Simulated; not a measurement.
**C: energies, forces and stress near the listed structure**

How do energy, forces, pressure and gap of C change under moves of single atoms, distortions along a subgroup's directions, swapped elements, other functionals? Each case is one self-consistent run.

The COD entry that gives the cell may itself be a prediction, so a difference from it is no test against experiment.

Computed with an electronic-structure code (DFT PBE, scalar-relativistic, plane waves, PAW, unless a step's input says otherwise).

### Step 1. Starting point

Symmetry: P6_3/mmc, No. 194, hexagonal system. Conventional cell: a = 2.522 Å, b = 2.522 Å, c = 4.119 Å, α = 90.00°, β = 90.00°, γ = 120.00°. C (site symmetry 3m) has 4 C at 1.54 Å as nearest neighbours.

As a file:

```cif
data_structure
_symmetry_space_group_name_H-M 'P6_3/mmc'
_symmetry_Int_Tables_number 194
_cell_length_a 2.5221
_cell_length_b 2.5221
_cell_length_c 4.1186
_cell_angle_alpha 90.000
_cell_angle_beta 90.000
_cell_angle_gamma 120.000
_cell_volume 22.69
loop_
_atom_site_label
_atom_site_type_symbol
_atom_site_symmetry_multiplicity
_atom_site_Wyckoff_symbol
_atom_site_fract_x
_atom_site_fract_y
_atom_site_fract_z
_atom_site_occupancy
C1 C 4 f 0.33333 0.66667 0.06250 1
```

The structure comes from the Crystallography Open Database.

### Step 2. Strain and moves within a subgroup

Against the listed cell: strain xx, yy, zz, yz, xz, xy = -4.1, -3.1, -0.6, -1.1, +0.6, -0.9 %; atoms moved by 0.10 Å root mean square, at most 0.12 Å.

File input.yaml:

```yaml
crystal:
  lattice:
    - [2.4177343934, -0.0235311822, 0.0156622338]
    - [-1.2292457982, 2.1291088473, -0.0313331269]
    - [0.025576506, -0.044316136, 4.093929586]
  atoms:
    - { symbol: C, position: [0.3330310649, 0.6984252491, 0.0628199301] }
    - { symbol: C, position: [0.6669689351, 0.3653941841, 0.5628199301] }
    - { symbol: C, position: [0.3717537078, 0.6539671374, 0.4371800699] }
    - { symbol: C, position: [0.6282462922, 0.2822134295, 0.9371800699] }
basis:
  ecutwfc: 420
kpoints:
  mp_grid: { grid: [12, 12, 6] }
hamiltonian:
  xc: pbe
scf:
  occupations: { method: gaussian, width: 0.02 }
output:
  forces: true
  stress: true
  eigenvalues: true
```

Standard output (excerpt; [...] marks lines left out):

```text
Warning: 1 symmetry operations that the atoms keep within the bar at which the run's group was sought (crystal.symmetry.tolerance 1.0e-5, or twice it) were not taken beside the 1 unitary ones that the detection took (of a slab, those that keep its plane). If the more symmetric cell is [...]
Warning: RAYON_NUM_THREADS=1 ignored (pool sized by the plan → 1); use --threads N
[...]
Pseudopotentials: kind: paw
Pseudopotential: C, paw, valence charge 4, recommended cutoff 420 eV (normal), C.paw
Functional definition: PBE
[...]
Crystal: 4 atoms, lattice volume = 20.952 Å³
Basis set: ecut = 420 eV, 389 PW (Γ), exchange–correlation on 36×36×60 points (8 copies of the dense FFT grid, shifted against one another)
Bands: 12, of which v1, the nominal top of the filled ones, is band 8 counted from 1 (7 counted from 0)
Symmetry: 1 space group operations
Space group: P1 (ITA 1), of the structure as read, at distance tolerance 2.8e-5 Å
k-points: 436 of 864 (time reversal used)
[...]
SCF iter   1: F=—  HF=-1001.409930 eV  |F-HF|=—  |Δ(HF+E_count)|=         —  Δρ=7.83e-3  dr2=5.40e-3  ethr=1.77e-3  ⟨swp⟩=5.9  Hψ=30504  notcnv=0
[...]
SCF iter   6: F=-1001.409749 eV  HF=-1001.409749 eV  |F-HF|=2.59e-9  |Δ(HF+E_count)|=   1.52e-9  Δρ=5.29e-6  dr2=2.30e-9  ethr=3.44e-10  ⟨swp⟩=2.0  Hψ=17847  notcnv=0
[...]
SCF converged after 6 iterations
Free energy (F): -1001.409749 eV
[...]
E sigma→0 (E₀):  -1001.409749 eV
Fermi energy:    17.259190 eV
[...]
--- Forces (eV/Å), atoms counted from 1 ---
  atom   1  C      0.99843384    -8.37509382     1.51113719
  atom   2  C      6.75380951    -5.05219184     1.51112091
  atom   3  C     -7.60544737     4.56049940    -1.51111691
  atom   4  C     -0.14679488     8.86678392    -1.51113570
[...]
--- Stress (GPa, compression-positive) ---
       64.954542      -0.533953       5.339419
       -0.533947      65.575377      -9.244690
        5.339419      -9.244698      39.720545
  P = ⅓ Tr σ = 56.7502 GPa (567.502 kbar)
--- Band table (eV; the first three rows and the last of 436) ---
  k-point 0: bands = ["-7.8523", "-2.0975", "0.5087", "10.7089", "11.3476", "14.1742", "16.3891", "16.6904", "18.8903", "19.1549", "20.8251", "23.1889"]
[...]
```

Run time: 5 s. Hardware: 1 thread of an x86-64 CPU, shared host; peak memory 0.46 GiB.

### Step 3. Another functional, on a distorted cell: PBEsol

The change: strain xx, yy, zz, yz, xz, xy = -3.2, -3.2, -3.2, +0.0, +0.0, +0.0 %.

File input.yaml:

```yaml
crystal:
  lattice:
    - [2.440307178, 0.0, 0.0]
    - [-1.220153589, 2.1133680092, 0.0]
    - [0.0, 0.0, 3.985033802]
  atoms:
    - { symbol: C, position: [0.3333333333, 0.6666666667, 0.0625] }
    - { symbol: C, position: [0.6666666667, 0.3333333333, 0.5625] }
    - { symbol: C, position: [0.3333333333, 0.6666666667, 0.4375] }
    - { symbol: C, position: [0.6666666667, 0.3333333333, 0.9375] }
basis:
  ecutwfc: 420
kpoints:
  mp_grid: { grid: [12, 12, 6] }
hamiltonian:
  xc: pbesol
scf:
  occupations: { method: gaussian, width: 0.02 }
output:
  forces: true
  stress: true
  eigenvalues: true
```

Standard output (excerpt; [...] marks lines left out):

```text
Warning: RAYON_NUM_THREADS=1 ignored (pool sized by the plan → 1); use --threads N
[...]
[... 2 set-up lines as earlier in the session ...]
Functional definition: PBEsol
[...]
Crystal: 4 atoms, lattice volume = 20.552 Å³
Basis set: ecut = 420 eV, 391 PW (Γ), exchange–correlation on 36×36×54 points (8 copies of the dense FFT grid, shifted against one another)
Bands: 12, of which v1, the nominal top of the filled ones, is band 8 counted from 1 (7 counted from 0)
Symmetry: 24 space group operations
Space group: P63/mmc (ITA 194), of the structure as read, at distance tolerance 2.7e-5 Å
k-points: 76 of 864
[...]
SCF iter   1: F=—  HF=-986.284708 eV  |F-HF|=—  |Δ(HF+E_count)|=         —  Δρ=1.26e-2  dr2=2.16e-2  ethr=1.77e-3  ⟨swp⟩=5.8  Hψ=5351  notcnv=0
[...]
SCF iter   6: F=-986.275540 eV  HF=-986.275540 eV  |F-HF|=3.44e-11  |Δ(HF+E_count)|=  6.79e-10  Δρ=9.49e-7  dr2=3.65e-11  ethr=1.96e-11  ⟨swp⟩=1.5  Hψ=2742  notcnv=0
[...]
SCF converged after 6 iterations
Free energy (F): -986.275540 eV
[...]
E sigma→0 (E₀):  -986.275540 eV
Fermi energy:    16.885851 eV
[...]
--- Forces (eV/Å), atoms counted from 1 ---
  atom   1  C      0.00000000    -0.00000000     0.05617492
  atom   2  C      0.00000000     0.00000000     0.05617492
  atom   3  C      0.00000000    -0.00000000    -0.05617492
  atom   4  C     -0.00000000     0.00000000    -0.05617492
[...]
--- Stress (GPa, compression-positive) ---
       37.747826      -0.000000      -0.000000
       -0.000000      37.747826       0.000000
       -0.000000       0.000000      70.339179
  P = ⅓ Tr σ = 48.6116 GPa (486.116 kbar)
--- Band table (eV; the first three rows and the last of 76) ---
  k-point 0: bands = ["-7.7759", "-1.2745", "0.4815", "11.8508", "11.8508", "14.9612", "15.4869", "15.4869", "20.3245", "20.3245", "21.5550", "24.2941"]
[...]
```

Wall time 0.66 s (1 thread of an x86-64 CPU, shared host); peak memory 0.33 GiB.

### Step 4. A distortion that keeps the symmetry

What differs from the listed cell: strain xx, yy, zz, yz, xz, xy = +4.8, +4.8, -4.2, +0.0, +0.0, +0.0 %; atoms moved by 0.10 Å root mean square, at most 0.10 Å.

File input.yaml:

```yaml
crystal:
  lattice:
    - [2.6424029583, 0.0, 0.0]
    - [-1.3212014791, 2.2883880889, 0.0]
    - [0.0, 0.0, 3.94438322]
  atoms:
    - { symbol: C, position: [0.3333333333, 0.6666666667, 0.0382199048] }
    - { symbol: C, position: [0.6666666667, 0.3333333333, 0.5382199048] }
    - { symbol: C, position: [0.3333333333, 0.6666666667, 0.4617800952] }
    - { symbol: C, position: [0.6666666667, 0.3333333333, 0.9617800952] }
basis:
  ecutwfc: 420
kpoints:
  mp_grid: { grid: [12, 12, 6] }
hamiltonian:
  xc: pbe
scf:
  occupations: { method: gaussian, width: 0.02 }
output:
  forces: true
  stress: true
  eigenvalues: true
```

Standard output (excerpt; [...] marks lines left out):

```text
Warning: RAYON_NUM_THREADS=1 ignored (pool sized by the plan → 1); use --threads N
[...]
[... 3 set-up lines as earlier in the session ...]
[...]
Crystal: 4 atoms, lattice volume = 23.851 Å³
Basis set: ecut = 420 eV, 475 PW (Γ), exchange–correlation on 36×36×54 points (8 copies of the dense FFT grid, shifted against one another)
Bands: 12, of which v1, the nominal top of the filled ones, is band 8 counted from 1 (7 counted from 0)
[... 1 set-up line as earlier in the session ...]
Space group: P63/mmc (ITA 194), of the structure as read, at distance tolerance 2.9e-5 Å
k-points: 76 of 864
[...]
SCF iter   1: F=—  HF=-1001.233195 eV  |F-HF|=—  |Δ(HF+E_count)|=         —  Δρ=5.27e-3  dr2=3.89e-3  ethr=1.77e-3  ⟨swp⟩=5.8  Hψ=5213  notcnv=0
[...]
SCF iter   6: F=-1001.231745 eV  HF=-1001.231745 eV  |F-HF|=4.16e-11  |Δ(HF+E_count)|=  1.50e-10  Δρ=5.61e-7  dr2=3.80e-11  ethr=2.56e-11  ⟨swp⟩=1.1  Hψ=2841  notcnv=0
[...]
SCF converged after 6 iterations
Free energy (F): -1001.231745 eV
[...]
E sigma→0 (E₀):  -1001.231745 eV
Fermi energy:    14.987266 eV
[...]
--- Forces (eV/Å), atoms counted from 1 ---
  atom   1  C      0.00000000    -0.00000000     5.42613560
  atom   2  C     -0.00000000     0.00000000     5.42613560
  atom   3  C      0.00000000    -0.00000000    -5.42613560
  atom   4  C     -0.00000000     0.00000000    -5.42613560
[...]
--- Stress (GPa, compression-positive) ---
      -52.703603      -0.000000       0.000000
       -0.000000     -52.703603       0.000000
        0.000000       0.000000      70.163043
  P = ⅓ Tr σ = -11.7481 GPa (-117.481 kbar)
--- Band table (eV; the first three rows and the last of 76) ---
  k-point 0: bands = ["-8.4094", "-1.8949", "0.6081", "8.4743", "8.4743", "11.6509", "11.6509", "14.7943", "17.1045", "17.3471", "17.3471", "18.2961"]
[...]
```

Wall time 0.73 s (1 thread of an x86-64 CPU, shared host); peak memory 0.35 GiB.

### Step 5. One atom moved

Against the listed cell: atom 1 (C) moved by 0.37 Å.

File input.yaml:

```yaml
crystal:
  lattice:
    - [2.5220988435, 0.0, 0.0]
    - [-1.2610494217, 2.1842016693, 0.0]
    - [0.0, 0.0, 4.1186]
  atoms:
    - { symbol: C, position: [0.4878461365, 0.7215150819, 0.025254334] }
    - { symbol: C, position: [0.6666666667, 0.3333333333, 0.5625] }
    - { symbol: C, position: [0.3333333333, 0.6666666667, 0.4375] }
    - { symbol: C, position: [0.6666666667, 0.3333333333, 0.9375] }
basis:
  ecutwfc: 420
kpoints:
  mp_grid: { grid: [12, 12, 6] }
hamiltonian:
  xc: pbe
scf:
  occupations: { method: gaussian, width: 0.02 }
output:
  forces: true
  stress: true
  eigenvalues: true
```

Standard output (excerpt; [...] marks lines left out):

```text
Warning: RAYON_NUM_THREADS=1 ignored (pool sized by the plan → 1); use --threads N
[...]
[... 3 set-up lines as earlier in the session ...]
[...]
Crystal: 4 atoms, lattice volume = 22.688 Å³
Basis set: ecut = 420 eV, 451 PW (Γ), exchange–correlation on 36×36×60 points (8 copies of the dense FFT grid, shifted against one another)
Bands: 12, of which v1, the nominal top of the filled ones, is band 8 counted from 1 (7 counted from 0)
[... 2 set-up lines as earlier in the session ...]
k-points: 436 of 864 (time reversal used)
[...]
SCF iter   1: F=—  HF=-1000.659621 eV  |F-HF|=—  |Δ(HF+E_count)|=         —  Δρ=8.06e-3  dr2=1.21e-2  ethr=1.77e-3  ⟨swp⟩=5.9  Hψ=30537  notcnv=0
[...]
SCF iter   6: F=-1000.658244 eV  HF=-1000.658244 eV  |F-HF|=4.07e-9  |Δ(HF+E_count)|=   5.10e-8  Δρ=6.99e-6  dr2=3.05e-9  ethr=5.79e-10  ⟨swp⟩=2.7  Hψ=19776  notcnv=0
[...]
SCF converged after 6 iterations
Free energy (F): -1000.658244 eV
[...]
E sigma→0 (E₀):  -1000.658244 eV
Entropy (-TS):   -0.000000 eV (-0.000 meV/atom)
Fermi energy:    15.494886 eV
[...]
--- Forces (eV/Å), atoms counted from 1 ---
  atom   1  C     -9.06634403     0.06638534     8.49134270
  atom   2  C      0.22297478     0.12746429    -1.77306919
  atom   3  C      1.56235829     0.51433476    -1.16926101
  atom   4  C      7.28099733    -0.70818501    -5.54902680
[...]
--- Stress (GPa, compression-positive) ---
       28.344112      -8.191836       0.175103
       -8.191844      22.301376       6.418307
        0.175103       6.418297      31.290310
  P = ⅓ Tr σ = 27.3119 GPa (273.119 kbar)
--- Band table (eV; the first three rows and the last of 436) ---
  k-point 0: bands = ["-8.4131", "-2.6860", "0.3049", "6.8174", "11.4839", "12.3473", "14.2445", "15.1194", "16.6349", "17.8429", "20.0620", "20.5902"]
[...]
```

It took 5.2 s on 1 thread of an x86-64 CPU, shared host; peak memory 0.47 GiB.

Sizes of the forces (eV/Å): C1 12.42, C2 1.79, C3 2.02, C4 9.18.

### Step 6. One element swapped: C → Pb, probe on a coarse mesh

The change: Pb takes all sites of C, and lengths are scaled by 1.553 as a first guess of the size; strain xx, yy, zz, yz, xz, xy = +4.9, +4.9, +4.9, +0.0, +0.0, +0.0 %.

File input.yaml:

```yaml
crystal:
  lattice:
    - [4.1093744498, 0.0, 0.0]
    - [-2.0546872248, 3.5588226672, 0.0]
    - [0.0, 0.0, 6.7106289877]
  atoms:
    - { symbol: Pb, position: [0.3333333333, 0.6666666667, 0.0625] }
    - { symbol: Pb, position: [0.6666666667, 0.3333333333, 0.5625] }
    - { symbol: Pb, position: [0.3333333333, 0.6666666667, 0.4375] }
    - { symbol: Pb, position: [0.6666666667, 0.3333333333, 0.9375] }
basis:
  ecutwfc: 420
kpoints:
  mp_grid: { grid: [6, 6, 4] }
hamiltonian:
  xc: pbe
scf:
  occupations: { method: gaussian, width: 0.1 }
output:
  forces: true
  stress: true
  eigenvalues: true
```

Standard output (excerpt; [...] marks lines left out):

```text
[...]
SCF converged after 7 iterations
Free energy (F): -47616.131167 eV
[...]
E sigma→0 (E₀):  -47616.127337 eV
Entropy (-TS):   -0.007660 eV (-1.915 meV/atom)
Fermi energy:    15.135419 eV
[...]
--- Forces (eV/Å), atoms counted from 1 ---
  atom   1  Pb    -0.00000000     0.00000000     0.01891750
  atom   2  Pb     0.00000000    -0.00000000     0.01891750
  atom   3  Pb    -0.00000000     0.00000000    -0.01891750
  atom   4  Pb     0.00000000    -0.00000000    -0.01891750
[...]
--- Stress (GPa, compression-positive) ---
       60.255480       0.000000       0.000000
        0.000000      60.255480       0.000000
        0.000000       0.000000      61.328502
  P = ⅓ Tr σ = 60.6132 GPa (606.132 kbar)
--- Band table (eV; the first three rows and the last of 21) ---
[...]
```

Run time: 2.1 s. Hardware: 1 thread of an x86-64 CPU, shared host; peak memory 0.43 GiB.

### Step 7. One element swapped: C → Pb

input.yaml, as its differences from that of step 6:

```diff
@@ -13,3 +13,3 @@
 kpoints:
-  mp_grid: { grid: [6, 6, 4] }
+  mp_grid: { grid: [12, 12, 6] }
 hamiltonian:
```

Standard output (excerpt; [...] marks lines left out):

```text
Warning: RAYON_NUM_THREADS=1 ignored (pool sized by the plan → 1); use --threads N
[...]
[... 1 set-up line as earlier in the session ...]
Pseudopotential: Pb, paw, valence charge 14, recommended cutoff 420 eV (normal), Pb.paw
[... 1 set-up line as earlier in the session ...]
[...]
Crystal: 4 atoms, lattice volume = 98.140 Å³
Basis set: ecut = 420 eV, 1919 PW (Γ), exchange–correlation on 60×60×90 points (8 copies of the dense FFT grid, shifted against one another)
Bands: 34, of which v1, the nominal top of the filled ones, is band 28 counted from 1 (27 counted from 0)
[... 1 set-up line as earlier in the session ...]
Space group: P63/mmc (ITA 194), of the structure as read, at distance tolerance 4.6e-5 Å
k-points: 76 of 864
[...]
SCF iter   1: F=—  HF=-47616.173390 eV  |F-HF|=—  |Δ(HF+E_count)|=         —  Δρ=2.55e-3  dr2=9.12e-3  ethr=1.77e-3  ⟨swp⟩=9.8  Hψ=15787  notcnv=0
[...]
SCF iter   6: F=-47616.174380 eV  HF=-47616.174380 eV  |F-HF|=3.48e-8  |Δ(HF+E_count)|=   5.89e-8  Δρ=4.83e-6  dr2=2.38e-8  ethr=1.79e-10  ⟨swp⟩=11.6  Hψ=16381  notcnv=0
[...]
SCF converged after 6 iterations
Free energy (F): -47616.174380 eV
[...]
E sigma→0 (E₀):  -47616.173096 eV
Entropy (-TS):   -0.002567 eV (-0.642 meV/atom)
Fermi energy:    15.188574 eV
[...]
--- Forces (eV/Å), atoms counted from 1 ---
  atom   1  Pb    -0.00000000     0.00000000     0.00827912
  atom   2  Pb     0.00000000    -0.00000000     0.00827912
  atom   3  Pb    -0.00000000     0.00000000    -0.00827912
  atom   4  Pb     0.00000000    -0.00000000    -0.00827912
[...]
--- Stress (GPa, compression-positive) ---
       59.734863       0.000000       0.000000
        0.000000      59.734863       0.000000
        0.000000       0.000000      62.025478
  P = ⅓ Tr σ = 60.4984 GPa (604.984 kbar)
--- Band table (eV; the first three rows and the last of 76) ---
[...]
```

It took 8.1 s on 1 thread of an x86-64 CPU, shared host; peak memory 0.49 GiB.

### Step 8. Substitution of an element: C → Si, probe on a coarse mesh

What differs from the listed cell: Si takes all sites of C, and lengths are scaled by 1.276 as a first guess of the size; strain xx, yy, zz, yz, xz, xy = +4.9, +4.9, +4.9, +0.0, +0.0, +0.0 %.

File input.yaml:

```yaml
crystal:
  lattice:
    - [3.3780129087, 0.0, 0.0]
    - [-1.6890064543, 2.9254449932, 0.0]
    - [0.0, 0.0, 5.5163119405]
  atoms:
    - { symbol: Si, position: [0.3333333333, 0.6666666667, 0.0625] }
    - { symbol: Si, position: [0.6666666667, 0.3333333333, 0.5625] }
    - { symbol: Si, position: [0.3333333333, 0.6666666667, 0.4375] }
    - { symbol: Si, position: [0.6666666667, 0.3333333333, 0.9375] }
basis:
  ecutwfc: 420
kpoints:
  mp_grid: { grid: [6, 6, 4] }
hamiltonian:
  xc: pbe
scf:
  occupations: { method: gaussian, width: 0.1 }
output:
  forces: true
  stress: true
  eigenvalues: true
```

Standard output (excerpt; [...] marks lines left out):

```text
Warning: RAYON_NUM_THREADS=1 ignored (pool sized by the plan → 1); use --threads N
[...]
[... 1 set-up line as earlier in the session ...]
Pseudopotential: Si, paw, valence charge 4, recommended cutoff 420 eV (normal), Si.paw
[... 1 set-up line as earlier in the session ...]
[...]
Crystal: 4 atoms, lattice volume = 54.513 Å³
Basis set: ecut = 420 eV, 1099 PW (Γ), exchange–correlation on 48×48×80 points (8 copies of the dense FFT grid, shifted against one another)
Bands: 12, of which v1, the nominal top of the filled ones, is band 8 counted from 1 (7 counted from 0)
[... 1 set-up line as earlier in the session ...]
Space group: P63/mmc (ITA 194), of the structure as read, at distance tolerance 3.8e-5 Å
k-points: 21 of 144
[...]
SCF iter   1: F=—  HF=-2538.205472 eV  |F-HF|=—  |Δ(HF+E_count)|=         —  Δρ=2.82e-3  dr2=5.72e-3  ethr=1.77e-3  ⟨swp⟩=5.8  Hψ=1737  notcnv=0
[...]
SCF iter   6: F=-2538.204583 eV  HF=-2538.204583 eV  |F-HF|=9.09e-13  |Δ(HF+E_count)|=  9.67e-10  Δρ=1.35e-7  dr2=1.12e-11  ethr=4.16e-12  ⟨swp⟩=1.2  Hψ=790  notcnv=0
[...]
SCF converged after 6 iterations
Free energy (F): -2538.204583 eV
[...]
E sigma→0 (E₀):  -2538.202674 eV
Entropy (-TS):   -0.003818 eV (-0.954 meV/atom)
Fermi energy:    10.919264 eV
[...]
--- Forces (eV/Å), atoms counted from 1 ---
  atom   1  Si    -0.00000000    -0.00000000    -0.05198347
  atom   2  Si     0.00000000     0.00000000    -0.05198347
  atom   3  Si    -0.00000000    -0.00000000     0.05198347
  atom   4  Si    -0.00000000     0.00000000     0.05198347
[...]
--- Stress (GPa, compression-positive) ---
       79.336944      -0.000000       0.000000
       -0.000000      79.336944       0.000000
        0.000000       0.000000      84.547647
  P = ⅓ Tr σ = 81.0738 GPa (810.738 kbar)
--- Band table (eV; the first three rows and the last of 21) ---
  k-point 0: bands = ["-4.0642", "-0.5150", "1.7515", "9.2369", "9.2369", "11.0045", "11.5494", "11.5494", "12.9612", "12.9612", "13.3386", "14.1221"]
[...]
```

It took 0.52 s on 1 thread of an x86-64 CPU, shared host; peak memory 0.35 GiB.

### Step 9. One element swapped: C → Si

input.yaml, as its differences from that of step 8:

```diff
@@ -13,3 +13,3 @@
 kpoints:
-  mp_grid: { grid: [6, 6, 4] }
+  mp_grid: { grid: [15, 15, 8] }
 hamiltonian:
@@ -22 +22,2 @@
   eigenvalues: true
+  populations: true
```

Standard output (excerpt; [...] marks lines left out):

```text
Warning: RAYON_NUM_THREADS=1 ignored (pool sized by the plan → 1); use --threads N
[...]
[... 3 set-up lines as earlier in the session ...]
[...]
Crystal: 4 atoms, lattice volume = 54.513 Å³
Basis set: ecut = 420 eV, 1099 PW (Γ), exchange–correlation on 48×48×80 points (8 copies of the dense FFT grid, shifted against one another)
Bands: 12, of which v1, the nominal top of the filled ones, is band 8 counted from 1 (7 counted from 0)
[... 2 set-up lines as earlier in the session ...]
k-points: 135 of 1800
[...]
SCF iter   1: F=—  HF=-2538.230260 eV  |F-HF|=—  |Δ(HF+E_count)|=         —  Δρ=2.70e-3  dr2=5.62e-3  ethr=1.77e-3  ⟨swp⟩=5.8  Hψ=11197  notcnv=0
[...]
SCF converged after 6 iterations
Free energy (F): -2538.229375 eV
[...]
E sigma→0 (E₀):  -2538.228233 eV
Entropy (-TS):   -0.002284 eV (-0.571 meV/atom)
Fermi energy:    10.961013 eV
[...]
--- Forces (eV/Å), atoms counted from 1 ---
  atom   1  Si     0.00000000    -0.00000000    -0.00427764
  atom   2  Si     0.00000000     0.00000000    -0.00427764
  atom   3  Si     0.00000000    -0.00000000     0.00427764
  atom   4  Si    -0.00000000     0.00000000     0.00427764
[...]
--- Stress (GPa, compression-positive) ---
       79.069962      -0.000000       0.000000
       -0.000000      79.069962       0.000000
        0.000000       0.000000      85.341253
  P = ⅓ Tr σ = 81.1604 GPa (811.604 kbar)
--- Band table (eV; the first three rows and the last of 135) ---
  k-point 0: bands = ["-4.0629", "-0.5156", "1.7562", "9.2376", "9.2376", "11.0112", "11.5491", "11.5491", "12.9617", "12.9617", "13.3419", "14.1225"]
[...]
--- Löwdin populations: 4 sites ---
  site symbol       q [e]
     0     Si      3.9496
     1     Si      3.9496
     2     Si      3.9496
     3     Si      3.9496
  spilling = 0.012588 (of n_electrons = 16.000000)
```

Run time: 3 s. Hardware: 1 thread of an x86-64 CPU, shared host; peak memory 0.41 GiB.

Per atom:

```tsv
atom	Löwdin electrons
Si1	3.95
Si2	3.95
Si3	3.95
Si4	3.95
```

The Löwdin counts miss 0.20 of the 16 electrons, which the atomic orbitals do not span, so they are no charges.

### Step 10. All points side by side

| step | case | energy (meV/atom) | pressure (GPa) | largest force (eV/Å) | gap on the mesh (eV) |
| --- | --- | --- | --- | --- | --- |
| 2 | strain and moves within a subgroup | +0.0 | 56.8 | 9.00 | 1.14 |
| 3 | another functional, on a distorted cell: PBEsol | n/a | 48.6 | 0.06 | 2.80 |
| 4 | a distortion that keeps the symmetry | +44.5 | -11.7 | 5.43 | 0.39 |
| 5 | one atom moved | +187.9 | 27.3 | 12.42 | 0.10 |
| 7 | one element swapped: C → Pb | n/a | 60.5 | 0.01 | 0.00 |
| 9 | one element swapped: C → Si | n/a | 81.2 | 0.00 | 0.00 |

Energies are counted from step 2, with the smearing taken to zero. Other atoms or functionals have another zero of energy (n/a). A gap of 0.00 means a metal on the mesh.

What this shows: Among the distorted cells of the listed formula and level the largest force, 12.42 eV/Å, acts on C1 in step 5. Among the distorted cells the gap runs from 0.10 eV to 1.14 eV. After the swap in step 7 the pressure is 60.5 GPa, so the guessed size was too small. Spin-orbit coupling is left out, which matters for the bands of Pb.
